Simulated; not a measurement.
# Te: response to strain, part 2 of 2

Te is deformed so: zz strain of -1 %. What stress and forces result, by LAPW, PAW and all-electron datasets made for the crystal?

DFT LDA; a database cell (COD). «Crystal datasets» are all-electron PAW datasets made for this crystal. Earlier steps stand in the parts before.

**5. All-electron PAW on datasets made for the crystal**

input.yaml

```yaml
crystal:
  lattice:
    - [4.2341, -2.3712, 0.0]
    - [4.2341, 2.3712, 0.0]
    - [-0.13045, 0.0, 3.9177765]
  atoms:
    - { symbol: Te, position: [0.676, 0.676, 0.675] }
    - { symbol: Te, position: [0.324, 0.324, 0.325] }
    - { symbol: Te, position: [0.0, 0.0, 0.0] }
kpoints:
  mp_grid: { grid: [8, 8, 8] }
scf:
  occupations: { method: fermi_dirac, width: 0.05 }
hamiltonian:
  xc: lda
  pseudopotentials: { kind: all_electron, datasets: crystal }
output:
  forces: true
  stress: true
  eigenvalues: true
  efg: { contact_densities: true }
```

Run with:

```console
$ dft run input.yaml --threads 1 --pin off --max-ram 6144MiB --backend cpu --events-out ev --progress --plain --runs-dir out
```

What it wrote:

```text
hamiltonian.pseudopotentials.datasets: crystal makes datasets for this crystal and solves the spheres of its atoms anew in each pass: cutoff 160.0 eV, the density's 800.0 eV; for an error of 0.50 meV an atom under PBE, 1.5 meV for the cell; an energy difference from a run of another recipe may be off by several times the error for the cell, under r2SCAN by more, where some 0.1 meV an atom stays at smaller errors; Te in spheres of 1.376 Å, 6 of its electrons in bands, 10 on its site; only band paths and densities of states list, in semicore columns, the levels of the semicore shells that are solved separately: 4d of Te
Te: output.efg is read without spin–orbit coupling, which moves field gradients at and beside such atoms by some per cent and up to a factor of two; PAW files take it under magnetization.noncollinear and magnetization.spin_orbit
Engine: dft
Pseudopotentials: kind: all_electron
Pseudopotential: Te, paw, valence charge 16, recommended cutoff 160 eV (normal), Koelling and Harmon's equation, gaussian nucleus
Functional definition: SPW92
  exchange = slater_x
  correlation = pw_c
Crystal: 3 atoms, lattice volume = 78.668 Å³
Basis set: ecut = 160 eV, 359 PW (Γ)
Bands: 13, of which v1, the nominal top of the filled ones, is band 9 counted from 1 (8 counted from 0)
Symmetry: 4 space group operations
Space group: C2/m (ITA 12), of the structure as read, at distance tolerance 4.3e-5 Å
k-points: 150 of 512
Non-local potential: Te, projectors of the file, l = 0: 1, l = 1: 1
PAW form: soft (Blöchl's): semilocal exchange-correlation on the pseudo side does not see the compensation charge
PAW one-centre angular grid: Te, 110 points (default); XC on its mesh's 1857 points in the sphere
Initial density: superposition of atomic densities (neutral atoms: chi_scale 0, normalization atom)
Initial wavefunctions: pseudopotential atomic-orbital guess
Functional: x = slater, c = lda
iter 1 solved again at ethr=3.62e-4 eV; its pass at ethr=1.00e-1 eV (dr2=6.52e-2 eV) is discarded
SCF iter   1: F=—  HF=-554195.036553 eV  |F-HF|=—  |Δ(HF+E_count)|=         —  Δρ=1.04e-2  dr2=5.16e-2  ethr=3.62e-4  ⟨swp⟩=6.9  Hψ=14352  notcnv=1
preconditioner: auto → none  [metal: Δε(μ)=0.009 eV  Ē_g=8.567 eV  σ=0.050 eV  W_gap=0.04  n_scr=8 (ndim 8)  ℏωp=17.8 eV  f_vac=0.000  D(μ)=1.77/eV (n_scr^D=8)  sad-step TF]
SCF iter   2: F=—  HF=-554195.010624 eV  |F-HF|=—  |Δ(HF+E_count)|=   2.59e-2  Δρ=6.08e-3  dr2=1.79e-2  ethr=2.87e-4  ⟨swp⟩=2.4  Hψ=3885  notcnv=0  defer=35
iter 3 solved again at ethr=1.24e-6 eV; its pass at ethr=9.93e-5 eV (dr2=2.22e-4 eV) is discarded
SCF iter   3: F=—  HF=-554194.998736 eV  |F-HF|=—  |Δ(HF+E_count)|=   1.19e-2  Δρ=5.92e-4  dr2=2.11e-4  ethr=1.24e-6  ⟨swp⟩=2.5  Hψ=9232  notcnv=0  defer=16
SCF iter   4: F=—  HF=-554194.998641 eV  |F-HF|=—  |Δ(HF+E_count)|=   9.52e-5  Δρ=2.41e-4  dr2=9.36e-5  ethr=1.17e-6  ⟨swp⟩=3.1  Hψ=3893  notcnv=0  defer=9
SCF iter   5: F=—  HF=-554194.998676 eV  |F-HF|=—  |Δ(HF+E_count)|=   3.56e-5  Δρ=3.29e-4  dr2=2.52e-4  ethr=5.20e-7  ⟨swp⟩=3.0  Hψ=4685  notcnv=0  defer=3
SCF iter   6: F=—  HF=-554194.998606 eV  |F-HF|=—  |Δ(HF+E_count)|=   7.04e-5  Δρ=1.97e-5  dr2=3.65e-7  ethr=5.20e-7  ⟨swp⟩=3.0  Hψ=4346  notcnv=0  defer=2
SCF iter   7: F=—  HF=-554194.998606 eV  |F-HF|=—  |Δ(HF+E_count)|=   1.82e-8  Δρ=1.09e-5  dr2=1.56e-7  ethr=2.03e-9  ⟨swp⟩=3.1  Hψ=4785  notcnv=0  defer=1
SCF iter   8: F=-554194.998606 eV  HF=-554194.998606 eV  |F-HF|=2.21e-9  |Δ(HF+E_count)|=   6.01e-8  Δρ=1.66e-6  dr2=2.83e-9  ethr=8.68e-10  ⟨swp⟩=3.0  Hψ=3903  notcnv=0
SCF 1 converged in 8 iterations: F = -554194.998609 eV  dr2 = 2.83e-9
  Residual-converged pass: ⟨swp⟩=3.1  Hψ=4382  notcnv=0  max |occ|·‖R‖ = 6.3e-6 eV (tolerance 6.5e-6 eV)  dr2=2.99e-9  dr2_onsite=2.94e-9  max |Δocc| = 5.6e-9
SCF converged after 8 iterations
Free energy (F): -554194.998609 eV
Harris-Foulkes:  -554194.998609 eV  (|F-HF|=2.21e-9)
Internal energy: -554194.984462 eV  (E = F + TS)
E sigma→0 (E₀):  -554194.991535 eV
Entropy (-TS):   -0.014147 eV (-4.716 meV/atom)
Past the cutoff: the bands carry plane waves up to 1.75 times it, of which those up to 1.5 times it add -0.000192 eV an atom, each by itself; the spheres take 0.000083 eV an atom off the energy for waves past 1.75 times it
By the cutoff:   a pressure is off by up to 0.005 GPa (1.2 times the spheres' own share and the shells' term, over an atom's volume, and 0.004 GPa: a bound that held against runs at twice the plane waves)
Past the cutoffs: a stress includes 0.0020 GPa for waves and charges beyond them, in addition to the slope of what the spheres take
In the spheres:  the bands' charges fall short by 8.2e-7 e at most (sound up to 1e-3), those of shells solved beside the bands by 3.3e-7 e (sound up to 5e-4)
Fermi energy:    15.067093 eV
--- Per-component energies (eV) ---
  The terms above E_closure are by the made datasets' own strengths, without shells solved beside the bands.
--- Forces (eV/Å), atoms counted from 1 ---
  atom   1  Te    -0.42396252    -0.00000000    -0.19785701
  atom   2  Te     0.42396252     0.00000000     0.19785701
  atom   3  Te     0.00000000     0.00000000     0.00000000
  max |Σ_I F_I| component: 2.52e-29 eV/Å
--- Stress (GPa, compression-positive) ---
        4.662379       0.000000       1.076365
        0.000000       4.829773      -0.000000
        1.076365      -0.000000       6.540940
  P = ⅓ Tr σ = 5.3444 GPa (53.444 kbar)
  It holds what live shells' own plane waves past their cutoff add
--- PAW observables at the nuclei: V_zz in 10²¹ V/m², potentials from the cell's mean, atoms counted from 1 ---
  atom   1  Te V_zz =   -28.899271   η = 0.1879   by run symmetry: allowed
            electrostatic potential = -8647.232536 V   contact ρ = 1462818.206051 e/Å³
  atom   2  Te V_zz =   -28.899271   η = 0.1879   by run symmetry: allowed
            electrostatic potential = -8647.232536 V   contact ρ = 1462818.206051 e/Å³
  atom   3  Te V_zz =   -32.581349   η = 0.6154   by run symmetry: allowed
            electrostatic potential = -8647.199776 V   contact ρ = 1462820.606660 e/Å³
--- Band table (eV; the first three rows and the last of 150) ---
  k-point 0: bands = ["0.1470", "5.3887", "5.4287", "10.3156", "10.5800", "11.1023", "11.1233", "12.9411", "13.2472", "16.6729", "18.0670", "18.4068", "20.8929"]
  k-point 1: bands = ["0.2772", "4.7786", "5.9181", "10.3768", "10.6733", "11.2518", "11.2553", "12.1044", "14.0065", "16.0079", "17.3499", "17.6941", "20.0319"]
  k-point 2: bands = ["0.6618", "3.9732", "6.3625", "10.5344", "10.9097", "11.5269", "11.6608", "11.7768", "14.0317", "14.6728", "15.9659", "16.3117", "19.1970"]
  k-point 149: bands = ["2.9538", "3.4341", "3.7609", "8.1248", "11.0561", "11.0869", "11.1024", "11.2749", "16.5457", "16.7464", "17.2742", "17.6964", "21.9300"]
  guard bands above this table: 0 of the run's 13 bands, where the rule asks 2: the bands that hold charge and the lowest empty level above them stay in the table. A level can be missing at the table's top as with no guard band: raise scf.n_extra_bands
```

Wall time 5.4 s (1 thread of AMD EPYC 9R45 (Zen 5), shared host); peak memory 0.6 GiB.

Read from it: pressure 5.34 GPa; no gap; largest force 0.468 eV/Å; Vzz Te1 -28.90 (η = 0.19), Te3 -32.6 (η = 0.62) (10²¹ V/m²).

**6. Stress and forces compared**

Stress (GPa, compression positive):

```tsv
method	xx	yy	zz	yz	xz	xy
LAPW	4.67	4.83	6.54	0.00	1.08	0.00
PAW	4.62	4.79	6.52	0.00	1.08	0.00
crystal datasets	4.66	4.83	6.54	0.00	1.08	0.00
```

Forces (eV/Å):

```tsv
atom	LAPW x	LAPW y	LAPW z	PAW x	PAW y	PAW z	crystal datasets x	crystal datasets y	crystal datasets z
Te1	-0.424	0.000	-0.198	-0.424	0.000	-0.198	-0.424	0.000	-0.198
Te2	0.424	0.000	0.198	0.424	0.000	0.198	0.424	0.000	0.198
Te3	0.000	0.000	0.000	0.000	0.000	0.000	0.000	0.000	0.000
```

```
          method  pressure (GPa)  largest force (eV/Å)  Vzz Te1 (10²¹ V/m²)  Vzz Te3 (10²¹ V/m²)  SCF cycles, all passes
            LAPW            5.35                 0.468                    –                    –                       9
             PAW            5.31                 0.468               -28.85               -32.53                       8
crystal datasets            5.34                 0.468               -28.90               -32.58                       8
```

**7. Results**

The summary covers parts 1 to 2.

```
                                 quantity                                           value
                                 pressure  LAPW 5.35, PAW 5.31, crystal datasets 5.34 GPa
largest shear or deviatoric stress (LAPW)                                        1.20 GPa
```

**Reading.** The largest part of the stress beyond the pressure is 1.20 GPa in size, in the zz component; the atoms are carried along and not relaxed. No run of the undeformed cell stands beside it, so the pressure holds what the given cell had before the change. PAW: stress within 0.04 GPa of LAPW, forces within 1 meV/Å. Crystal datasets: stress within 0.01 GPa of LAPW, forces within 1 meV/Å. Spin-orbit coupling is left out, though the cell holds Te; in elements this heavy it can shift bands and gaps by tenths of an eV.
